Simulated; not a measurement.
**IF₅: one molecule under many settings**

How do the results and run time of IF₅ respond when the settings are drawn wide?

Method: the settings change from run to run; program: unnamed code, Gaussian basis.

**1. The relaxed structure**

The structure was relaxed beforehand with PBE0-D4 in a triple-zeta def2 set. I takes a core potential in def2 sets; no spin-orbit term is included.

SMILES `FI(F)(F)(F)F`, 6 atoms, charge 0, spin multiplicity 1.

Atoms are counted from 1 here; the program's logs count them from 0.

Bond lengths: F1–I2 1.883 Å, I2–F3 1.883 Å, I2–F4 1.883 Å, I2–F5 1.883 Å, I2–F6 1.823 Å. Angles: F1–I2–F3 89.1°, F1–I2–F4 165.3°, F1–I2–F5 89.1°, F1–I2–F6 82.6°, F3–I2–F4 89.1°, F3–I2–F5 165.3°, F3–I2–F6 82.6°, F4–I2–F5 89.1°, F4–I2–F6 82.6°, F5–I2–F6 82.6°.

**2. PBE0/def2-mTZVPP**

This run has charge +1, multiplicity 2, atoms shaken by 0.03 Å, D3(BJ) with three-body dispersion.

The input, in.yaml:

```yaml
crystal:
  periodic: [false, false, false]
  atoms:
    - {symbol: F, position_ang: [-0.999926, 0.849860, -1.337701]}
    - {symbol: I, position_ang: [-0.000746, -0.337413, -0.325721]}
    - {symbol: F, position_ang: [-1.595522, -0.786441, 0.671753]}
    - {symbol: F, position_ang: [0.988173, -1.242899, 1.025146]}
    - {symbol: F, position_ang: [1.611724, 0.419284, -0.914096]}
    - {symbol: F, position_ang: [0.016987, 1.093514, 0.812294]}
basis:
  gaussian: {orbitals: def2-mTZVPP}
total_charge: 1
magnetization: {spin_polarized: true, initial_magnetization: 1}
hamiltonian: {xc: {name: PBE0}, dispersion: d3bjatm}
```

Run with:

```console
$ dft run in.yaml --threads 4 --pin off --events-out ev --progress --plain --max-ram 10444MiB
```

What it wrote:

```text
Functional definition: PBE0
  name "PBE0"
  cite "Adamo & Barone, J. Chem. Phys. 110, 6158 (1999) doi:10.1063/1.478522"
  cite "Perdew, Burke & Ernzerhof, Phys. Rev. Lett. 77, 3865 (1996) doi:10.1103/PhysRevLett.77.3865"
  parent pbe
  parameter a = 0.25
  parameter kappa = 0.804
  parameter beta = 0.06672455060314922
  exchange = (1 - a)*pbe_x(kappa = kappa, mu = beta*pi^2/3) + a*exact_x
  correlation = pbe_c(beta = beta)
1198 factors; their error is unknown
mean field evaluation 1: about -21640.8300 eV, gradient 7.6e1 eV
mean field evaluation 2: about -21583.4000 eV, gradient 1.5e2 eV
mean field evaluation 4: about -21658.2949 eV, gradient 1.7e1 eV
mean field evaluation 8: about -21659.1659 eV, gradient 6.3e-1 eV
mean field evaluation 16: about -21659.4343 eV, gradient 8.8e-3 eV
mean field evaluation 32: about -21658.4177 eV, gradient 8.0e0 eV
mean field -21659.43427920 eV, -795.9695284686 hartree, gradient 4.1e-5 eV, S^2 0.764408; 2 other end points of the search recorded, 0 dependent functions left out
reference -21659.43429447 eV, -795.9695290298 hartree; 35, 34 occupied and 121, 122 virtual orbitals, 1198 factors
Total energy: -21659.52834137 eV, -795.9729851897 hartree
```

It took 4.7 s on 4 threads of Intel Xeon Platinum 8488C, shared host; peak memory 0.57 GiB.

⟨S²⟩ 0.764.

**3. wB97X/def2-TZVP**

The input, in.yaml:

```yaml
crystal:
  periodic: [false, false, false]
  atoms:
    - {symbol: F, position_ang: [-1.010476, 0.847412, -1.340571]}
    - {symbol: I, position_ang: [-0.011984, -0.358842, -0.295275]}
    - {symbol: F, position_ang: [-1.578856, -0.779748, 0.659936]}
    - {symbol: F, position_ang: [0.998940, -1.192320, 1.056755]}
    - {symbol: F, position_ang: [1.567319, 0.434834, -0.943748]}
    - {symbol: F, position_ang: [0.035066, 1.048654, 0.862913]}
basis:
  gaussian: {orbitals: def2-TZVP}
hamiltonian: {xc: {name: wB97X}}
output: {forces: true}
```

Launched as before.

What it wrote (excerpt; [...] marks lines left out):

```text
Functional definition: wB97X
  name "wB97X"
  cite "Chai & Head-Gordon, J. Chem. Phys. 128, 084106 (2008) doi:10.1063/1.2834918"
  cite "Becke, J. Chem. Phys. 107, 8554 (1997) doi:10.1063/1.475007"
[...]
  # The coefficients of nought are those of the uniform gas.
[...]
      + exact_x_lr(omega)
[...]
      + integral(e_c_pw_opposite_spin*poly(b97_u_opposite, 1, cos1, cos2, cos3, cos4))
1169 factors; their error is unknown
207 factors; integrals over basis functions are off by at most 5.9e-6 eV
[...]
mean field -21686.91249622 eV, -796.9793343189 hartree, gradient 8.2e-6 eV, S^2 0.000000; 0 other end points of the search recorded, 0 dependent functions left out
[...]
reference -21686.91247561 eV, -796.9793335613 hartree; 35, 35 occupied and 170, 170 virtual orbitals, 1169 factors
Total energy: -21686.91247561 eV, -796.9793335613 hartree
Atom 0 at    -1.010476     0.847412    -1.340571 Å, force    -0.008890     0.017318    -0.004285 eV/Å
Atom 1 at    -0.011984    -0.358842    -0.295275 Å, force    -0.002013    -0.058180    -0.047894 eV/Å
Atom 2 at    -1.578856    -0.779748     0.659936 Å, force    -0.014057     0.002524     0.013903 eV/Å
Atom 3 at     0.998940    -1.192320     1.056755 Å, force     0.009584    -0.001612     0.017619 eV/Å
Atom 4 at     1.567319     0.434834    -0.943748 Å, force     0.014870     0.013521    -0.000986 eV/Å
Atom 5 at     0.035066     1.048654     0.862913 Å, force     0.000507     0.026430     0.021642 eV/Å
Dipole moment:    -0.013654    -0.408977    -0.336530 e Å
```

It took 6 s on 4 threads of Intel Xeon Platinum 8488C, shared host; peak memory 0.66 GiB.

Largest force 0.075 eV/Å, dipole 2.54 D.

**4. revPBE0/def2-mTZVPP**

Set apart from the defaults: charge +1, multiplicity 2, atoms shaken by 0.15 Å, D3(BJ) dispersion.

The input, in.yaml:

```yaml
crystal:
  periodic: [false, false, false]
  atoms:
    - {symbol: F, position_ang: [-0.757814, 0.991148, -1.385397]}
    - {symbol: I, position_ang: [0.078158, -0.570466, -0.351827]}
    - {symbol: F, position_ang: [-1.608367, -0.806135, 0.998746]}
    - {symbol: F, position_ang: [1.083582, -1.137176, 0.750522]}
    - {symbol: F, position_ang: [1.572069, 0.556350, -1.023367]}
    - {symbol: F, position_ang: [0.044063, 0.792079, 1.151981]}
basis:
  gaussian: {orbitals: def2-mTZVPP}
total_charge: 1
magnetization: {spin_polarized: true, initial_magnetization: 1}
hamiltonian: {xc: {name: revPBE0}, dispersion: d3bj}
output: {forces: true}
```

The command is unchanged.

What it wrote (excerpt; [...] marks lines left out):

```text
Functional definition: revPBE0
  name "revPBE0"
  cite "Zhang & Yang, Phys. Rev. Lett. 80, 890 (1998) doi:10.1103/PhysRevLett.80.890"
  cite "Adamo & Barone, J. Chem. Phys. 110, 6158 (1999) doi:10.1063/1.478522"
  cite "Perdew, Burke & Ernzerhof, Phys. Rev. Lett. 77, 3865 (1996) doi:10.1103/PhysRevLett.77.3865"
[...]
1198 factors; their error is unknown
[...]
mean field -21663.13376304 eV, -796.1054819921 hartree, gradient 3.0e-5 eV, S^2 0.770984; 6 other end points of the search recorded, 0 dependent functions left out
[...]
reference -21663.13378369 eV, -796.1054827510 hartree; 35, 34 occupied and 121, 122 virtual orbitals, 1198 factors
Total energy: -21663.37300789 eV, -796.1142740783 hartree
Atom 0 at    -0.757814     0.991148    -1.385397 Å, force     0.146082    -2.381889     1.709172 eV/Å
Atom 1 at     0.078158    -0.570466    -0.351827 Å, force    -7.982709    11.310154   -12.804030 eV/Å
Atom 2 at    -1.608367    -0.806135     0.998746 Å, force     0.579151     0.630421     0.188061 eV/Å
Atom 3 at     1.083582    -1.137176     0.750522 Å, force    10.070334    -6.546482    10.677442 eV/Å
Atom 4 at     1.572069     0.556350    -1.023367 Å, force    -1.371033    -2.338637     0.983733 eV/Å
Atom 5 at     0.044063     0.792079     1.151981 Å, force    -1.441824    -0.673566    -0.754379 eV/Å
Dipole moment:    -0.106106    -0.893806     0.048885 e Å
```

It took 11 s on 4 threads of Intel Xeon Platinum 8488C, shared host; peak memory 0.6 GiB.

Largest force 18.857 eV/Å, ⟨S²⟩ 0.771.

**5. B97/def2-mTZVP**

This run has charge +1, multiplicity 2, atoms shaken by 0.08 Å, the search for lower states set to light.

The input, in.yaml:

```yaml
crystal:
  periodic: [false, false, false]
  atoms:
    - {symbol: F, position_ang: [-1.092805, 0.900428, -1.334813]}
    - {symbol: I, position_ang: [-0.049708, -0.372452, -0.344393]}
    - {symbol: F, position_ang: [-1.658443, -0.790697, 0.727929]}
    - {symbol: F, position_ang: [1.022544, -1.196113, 1.075524]}
    - {symbol: F, position_ang: [1.533582, 0.417697, -0.998858]}
    - {symbol: F, position_ang: [0.092805, 1.125449, 0.866390]}
basis:
  gaussian: {orbitals: def2-mTZVP}
total_charge: 1
magnetization: {spin_polarized: true, initial_magnetization: 1}
hamiltonian: {xc: {name: B97}}
scf: {lower_state_search: light}
```

The command is unchanged.

What it wrote (excerpt; [...] marks lines left out):

```text
Functional definition: B97
  name "B97"
  cite "Becke, J. Chem. Phys. 107, 8554 (1997) doi:10.1063/1.475007"
[...]
      + integral(e_c_pw_opposite_spin*poly(b97_u_opposite, cos0, cos1, cos2))
1064 factors; integrals over basis functions are off by at most 3.1e-4 eV
[...]
mean field -21667.54548017 eV, -796.2676096065 hartree, gradient 3.4e-5 eV, S^2 0.764846; 6 other end points of the search recorded, 0 dependent functions left out
reference -21667.54549659 eV, -796.2676102100 hartree; 35, 34 occupied and 96, 97 virtual orbitals, 1064 factors
Total energy: -21667.54549659 eV, -796.2676102100 hartree
```

Run time: 9.5 s. Hardware: 4 threads of Intel Xeon Platinum 8488C, shared host; peak memory 0.53 GiB.

⟨S²⟩ 0.765.

**6. SPW92/def2-SVPD**

This run has unrestricted orbitals, finite nuclei, the search for lower states set to off.

The input, in.yaml:

```yaml
crystal:
  periodic: [false, false, false]
  atoms:
    - {symbol: F, position_ang: [-1.010476, 0.847412, -1.340571]}
    - {symbol: I, position_ang: [-0.011984, -0.358842, -0.295275]}
    - {symbol: F, position_ang: [-1.578856, -0.779748, 0.659936]}
    - {symbol: F, position_ang: [0.998940, -1.192320, 1.056755]}
    - {symbol: F, position_ang: [1.567319, 0.434834, -0.943748]}
    - {symbol: F, position_ang: [0.035066, 1.048654, 0.862913]}
basis:
  gaussian: {orbitals: def2-SVPD, nuclear_model: gaussian}
magnetization: {spin_polarized: true, initial_magnetization: 0}
hamiltonian: {xc: {name: SPW92}}
scf: {lower_state_search: off}
output: {forces: true}
```

Launched as before.

What it wrote (excerpt; [...] marks lines left out):

```text
Functional definition: SPW92
  name "SPW92"
  cite "Dirac, Proc. Camb. Phil. Soc. 26, 376 (1930) doi:10.1017/S0305004100016108"
  cite "Slater, Phys. Rev. 81, 385 (1951) doi:10.1103/PhysRev.81.385"
  cite "Perdew & Wang, Phys. Rev. B 45, 13244 (1992) doi:10.1103/PhysRevB.45.13244"
[...]
1306 factors; their error is unknown
[...]
mean field -21575.25173846 eV, -792.8758771575 hartree, gradient 7.5e-7 eV, S^2 0.000000; 0 other end points of the search recorded, 0 dependent functions left out
[...]
reference -21575.25178906 eV, -792.8758790171 hartree; 35, 35 occupied and 115, 115 virtual orbitals, 1306 factors
Total energy: -21575.25178906 eV, -792.8758790171 hartree
Atom 0 at    -1.010476     0.847412    -1.340571 Å, force    -0.850226     0.965940    -0.936400 eV/Å
Atom 1 at    -0.011984    -0.358842    -0.295275 Å, force    -0.072252    -2.156681    -1.774715 eV/Å
Atom 2 at    -1.578856    -0.779748     0.659936 Å, force    -1.333080    -0.416375     0.763084 eV/Å
Atom 3 at     0.998940    -1.192320     1.056755 Å, force     0.857052    -0.767240     1.100351 eV/Å
Atom 4 at     1.567319     0.434834    -0.943748 Å, force     1.340035     0.615444    -0.599586 eV/Å
Atom 5 at     0.035066     1.048654     0.862913 Å, force     0.058471     1.758912     1.447265 eV/Å
Dipole moment:    -0.012754    -0.382027    -0.314354 e Å
Checks for a lower state left out: stability, starts, cluster_reference, orbital_swaps, neighbouring_geometries, increment
```

Run time: 1.2 s. Hardware: 4 threads of Intel Xeon Platinum 8488C, shared host.

Largest force 2.794 eV/Å, dipole 2.38 D, ⟨S²⟩ 0.000.

**7. revPBE0/def2-mTZVPP**

Set apart from the defaults: charge -1, multiplicity 2, atoms shaken by 0.08 Å, a grid of angular degree 23, D3(BJ) dispersion.

The input, in.yaml:

```yaml
crystal:
  periodic: [false, false, false]
  atoms:
    - {symbol: F, position_ang: [-1.075613, 0.734020, -1.311198]}
    - {symbol: I, position_ang: [-0.067002, -0.352728, -0.274245]}
    - {symbol: F, position_ang: [-1.549445, -0.794940, 0.646714]}
    - {symbol: F, position_ang: [1.116452, -1.341413, 1.146535]}
    - {symbol: F, position_ang: [1.484877, 0.377097, -0.871498]}
    - {symbol: F, position_ang: [-0.026048, 0.811538, 0.783312]}
basis:
  gaussian: {orbitals: def2-mTZVPP, final_grid: {core_spheres: 8, valence_spheres: 7, degree: 23}}
total_charge: -1
magnetization: {spin_polarized: true, initial_magnetization: 1}
hamiltonian: {xc: {name: revPBE0}, dispersion: d3bj}
```

Same command.

What it wrote (excerpt; [...] marks lines left out):

```text
Functional definition: revPBE0
  name "revPBE0"
  cite "Zhang & Yang, Phys. Rev. Lett. 80, 890 (1998) doi:10.1103/PhysRevLett.80.890"
  cite "Adamo & Barone, J. Chem. Phys. 110, 6158 (1999) doi:10.1063/1.478522"
  cite "Perdew, Burke & Ernzerhof, Phys. Rev. Lett. 77, 3865 (1996) doi:10.1103/PhysRevLett.77.3865"
[...]
1198 factors; their error is unknown
[...]
mean field -21676.00972699 eV, -796.5786649399 hartree, gradient 1.7e-5 eV, S^2 0.752471; 4 other end points of the search recorded, 0 dependent functions left out
reference -21676.00976350 eV, -796.5786662814 hartree; 36, 35 occupied and 120, 121 virtual orbitals, 1198 factors
Total energy: -21676.25424305 eV, -796.5876507391 hartree
```

Run time: 4.5 s. Hardware: 4 threads of Intel Xeon Platinum 8488C, shared host; peak memory 0.55 GiB.

⟨S²⟩ 0.752.

**8. revPBE0/def2-TZVPP**

This run has coordinates scaled by 1.12, D3(BJ) with three-body dispersion, the search for lower states set to full.

The input, in.yaml:

```yaml
crystal:
  periodic: [false, false, false]
  atoms:
    - {symbol: F, position_ang: [-1.131733, 0.949101, -1.501439]}
    - {symbol: I, position_ang: [-0.013422, -0.401903, -0.330708]}
    - {symbol: F, position_ang: [-1.768319, -0.873317, 0.739129]}
    - {symbol: F, position_ang: [1.118813, -1.335398, 1.183566]}
    - {symbol: F, position_ang: [1.755397, 0.487014, -1.056998]}
    - {symbol: F, position_ang: [0.039274, 1.174492, 0.966463]}
basis:
  gaussian: {orbitals: def2-TZVPP}
hamiltonian: {xc: {name: revPBE0}, dispersion: d3bjatm}
scf: {lower_state_search: full}
output: {forces: true}
```

Same command.

What it wrote (excerpt; [...] marks lines left out):

```text
Functional definition: revPBE0
  name "revPBE0"
  cite "Zhang & Yang, Phys. Rev. Lett. 80, 890 (1998) doi:10.1103/PhysRevLett.80.890"
  cite "Adamo & Barone, J. Chem. Phys. 110, 6158 (1999) doi:10.1063/1.478522"
  cite "Perdew, Burke & Ernzerhof, Phys. Rev. Lett. 77, 3865 (1996) doi:10.1103/PhysRevLett.77.3865"
[...]
1198 factors; their error is unknown
[...]
mean field -21680.64664139 eV, -796.7490684009 hartree, gradient 2.3e-5 eV, S^2 0.000000; 0 other end points of the search recorded, 0 dependent functions left out
[...]
reference -21680.64666315 eV, -796.7490692005 hartree; 35, 35 occupied and 170, 170 virtual orbitals, 1198 factors
Total energy: -21680.87075358 eV, -796.7573043719 hartree
Atom 0 at    -1.131733     0.949101    -1.501439 Å, force     1.813170    -2.272197     1.836266 eV/Å
Atom 1 at    -0.013422    -0.401903    -0.330708 Å, force     0.154163     4.612529     3.795507 eV/Å
Atom 2 at    -1.768319    -0.873317     0.739129 Å, force     2.846796     0.686867    -1.801751 eV/Å
Atom 3 at     1.118813    -1.335398     1.183566 Å, force    -1.840997     1.436999    -2.523400 eV/Å
Atom 4 at     1.755397     0.487014    -1.056998 Å, force    -2.874590    -1.521972     1.114502 eV/Å
Atom 5 at     0.039274     1.174492     0.966463 Å, force    -0.098543    -2.942225    -2.421124 eV/Å
Dipole moment:    -0.017760    -0.532013    -0.437771 e Å
```

It took 4.2 s on 4 threads of Intel Xeon Platinum 8488C, shared host; peak memory 0.64 GiB.

Largest force 5.975 eV/Å, dipole 3.31 D.

**9. SPW92/def2-TZVPD**

Set apart from the defaults: unrestricted orbitals.

The input, in.yaml:

```yaml
crystal:
  periodic: [false, false, false]
  atoms:
    - {symbol: F, position_ang: [-1.010476, 0.847412, -1.340571]}
    - {symbol: I, position_ang: [-0.011984, -0.358842, -0.295275]}
    - {symbol: F, position_ang: [-1.578856, -0.779748, 0.659936]}
    - {symbol: F, position_ang: [0.998940, -1.192320, 1.056755]}
    - {symbol: F, position_ang: [1.567319, 0.434834, -0.943748]}
    - {symbol: F, position_ang: [0.035066, 1.048654, 0.862913]}
basis:
  gaussian: {orbitals: def2-TZVPD}
magnetization: {spin_polarized: true, initial_magnetization: 0}
hamiltonian: {xc: {name: SPW92}}
output: {forces: true}
```

Launched as before.

What it wrote (excerpt; [...] marks lines left out):

```text
Functional definition: SPW92
  name "SPW92"
  cite "Dirac, Proc. Camb. Phil. Soc. 26, 376 (1930) doi:10.1017/S0305004100016108"
  cite "Slater, Phys. Rev. 81, 385 (1951) doi:10.1103/PhysRev.81.385"
  cite "Perdew & Wang, Phys. Rev. B 45, 13244 (1992) doi:10.1103/PhysRevB.45.13244"
[...]
1399 factors; their error is unknown
[...]
mean field -21592.73197083 eV, -793.5182638484 hartree, gradient 6.5e-5 eV, S^2 0.000000; 0 other end points of the search recorded, 0 dependent functions left out
[...]
reference -21592.73203571 eV, -793.5182662330 hartree; 35, 35 occupied and 224, 224 virtual orbitals, 1399 factors
Total energy: -21592.73203571 eV, -793.5182662330 hartree
Atom 0 at    -1.010476     0.847412    -1.340571 Å, force    -0.182773     0.196839    -0.209459 eV/Å
Atom 1 at    -0.011984    -0.358842    -0.295275 Å, force    -0.012609    -0.374475    -0.308171 eV/Å
Atom 2 at    -1.578856    -0.779748     0.659936 Å, force    -0.286367    -0.099728     0.155155 eV/Å
Atom 3 at     0.998940    -1.192320     1.056755 Å, force     0.183655    -0.175271     0.227590 eV/Å
Atom 4 at     1.567319     0.434834    -0.943748 Å, force     0.287359     0.121612    -0.137412 eV/Å
Atom 5 at     0.035066     1.048654     0.862913 Å, force     0.010736     0.331024     0.272296 eV/Å
Dipole moment:    -0.012294    -0.368264    -0.303029 e Å
```

Wall time 3.6 s (4 threads of Intel Xeon Platinum 8488C, shared host); peak memory 0.44 GiB.

Largest force 0.485 eV/Å, dipole 2.29 D, ⟨S²⟩ 0.000.

**10. wB97/def2-mTZVPP**

Options: charge +1, multiplicity 2, restricted open-shell orbitals.

Changes to in.yaml since step 9:

```diff
@@ -10,5 +10,6 @@
 basis:
-  gaussian: {orbitals: def2-TZVPD}
-magnetization: {spin_polarized: true, initial_magnetization: 0}
-hamiltonian: {xc: {name: SPW92}}
+  gaussian: {orbitals: def2-mTZVPP}
+total_charge: 1
+magnetization: {spin_polarized: false, initial_magnetization: 1}
+hamiltonian: {xc: {name: wB97}}
 output: {forces: true}
```

Same command.

What it wrote (excerpt; [...] marks lines left out):

```text
Functional definition: wB97
  name "wB97"
  cite "Chai & Head-Gordon, J. Chem. Phys. 128, 084106 (2008) doi:10.1063/1.2834918"
  cite "Becke, J. Chem. Phys. 107, 8554 (1997) doi:10.1063/1.475007"
[...]
  # The coefficients of nought are those of the uniform gas.
[...]
      + integral(e_c_pw_opposite_spin*poly(b97_u_opposite, 1, cos1, cos2, cos3, cos4))
1073 factors; their error is unknown
393 factors; integrals over basis functions are off by at most 1.3e-5 eV
[...]
mean field -21671.07994203 eV, -796.3974986842 hartree, gradient 3.7e-5 eV, S^2 0.750000; 0 other end points of the search recorded, 0 dependent functions left out
[...]
reference -21671.07993652 eV, -796.3974984814 hartree; 35, 34 occupied and 121, 122 virtual orbitals, 1073 factors
Total energy: -21671.07993652 eV, -796.3974984814 hartree
Atom 0 at    -1.010476     0.847412    -1.340571 Å, force     0.108379    -0.871169    -0.447127 eV/Å
Atom 1 at    -0.011984    -0.358842    -0.295275 Å, force     0.087757     2.633537     2.166982 eV/Å
Atom 2 at    -1.578856    -0.779748     0.659936 Å, force     0.183608    -0.655801    -0.711910 eV/Å
Atom 3 at     0.998940    -1.192320     1.056755 Å, force    -0.157351    -0.601604    -0.764287 eV/Å
Atom 4 at     1.567319     0.434834    -0.943748 Å, force    -0.232446    -0.816585    -0.499979 eV/Å
Atom 5 at     0.035066     1.048654     0.862913 Å, force     0.010052     0.311622     0.256321 eV/Å
Dipole moment:    -0.016153    -0.483599    -0.397936 e Å
```

Wall time 8.5 s (4 threads of Intel Xeon Platinum 8488C, shared host); peak memory 0.53 GiB.

Largest force 3.412 eV/Å.

**11. All runs side by side**

| level | charge | multiplicity | geometry | functions | energy (eV) | time |
| --- | --- | --- | --- | --- | --- | --- |
| PBE0/def2-mTZVPP | 1 | 2 | shaken | 156 | -21659.528 | 4.7 s |
| wB97X/def2-TZVP | 0 | 1 | relaxed | 205 | -21686.912 | 6 s |
| revPBE0/def2-mTZVPP | 1 | 2 | shaken | 156 | -21663.373 | 11 s |
| B97/def2-mTZVP | 1 | 2 | shaken | 131 | -21667.545 | 9.5 s |
| SPW92/def2-SVPD | 0 | 1 | relaxed | 150 | -21575.252 | 1.2 s |
| revPBE0/def2-mTZVPP | -1 | 2 | shaken | 156 | -21676.254 | 4.5 s |
| revPBE0/def2-TZVPP | 0 | 1 | scaled | 205 | -21680.871 | 4.2 s |
| SPW92/def2-TZVPD | 0 | 1 | relaxed | 259 | -21592.732 | 3.6 s |
| wB97/def2-mTZVPP | 1 | 2 | relaxed | 156 | -21671.080 | 8.5 s |

**12. Results**

| quantity | value |
| --- | --- |
| runs | 9 |
| quickest | SPW92/def2-SVPD, 1.2 s |
| slowest | revPBE0/def2-mTZVPP, 11 s |
| spread of total energies, same state and geometry | 111.7 eV |
| dipole, same state and geometry | 2.29 to 2.54 D |

What this shows: Run time spans a factor of 9, from SPW92/def2-SVPD to revPBE0/def2-mTZVPP. The jobs differ in tasks and options as well as level. Total energies at one charge and spin differ by 112 eV between levels, so only differences within one level mean anything. At the PBE0-D4/def2-TZVP geometry and in the same state, runs without warnings or point charges leave forces up to 2.79 eV/Å (SPW92/def2-SVPD), against 6.0 eV/Å where the atoms were moved. At that geometry and state the dipole changes by 11 % between the lowest and highest value.
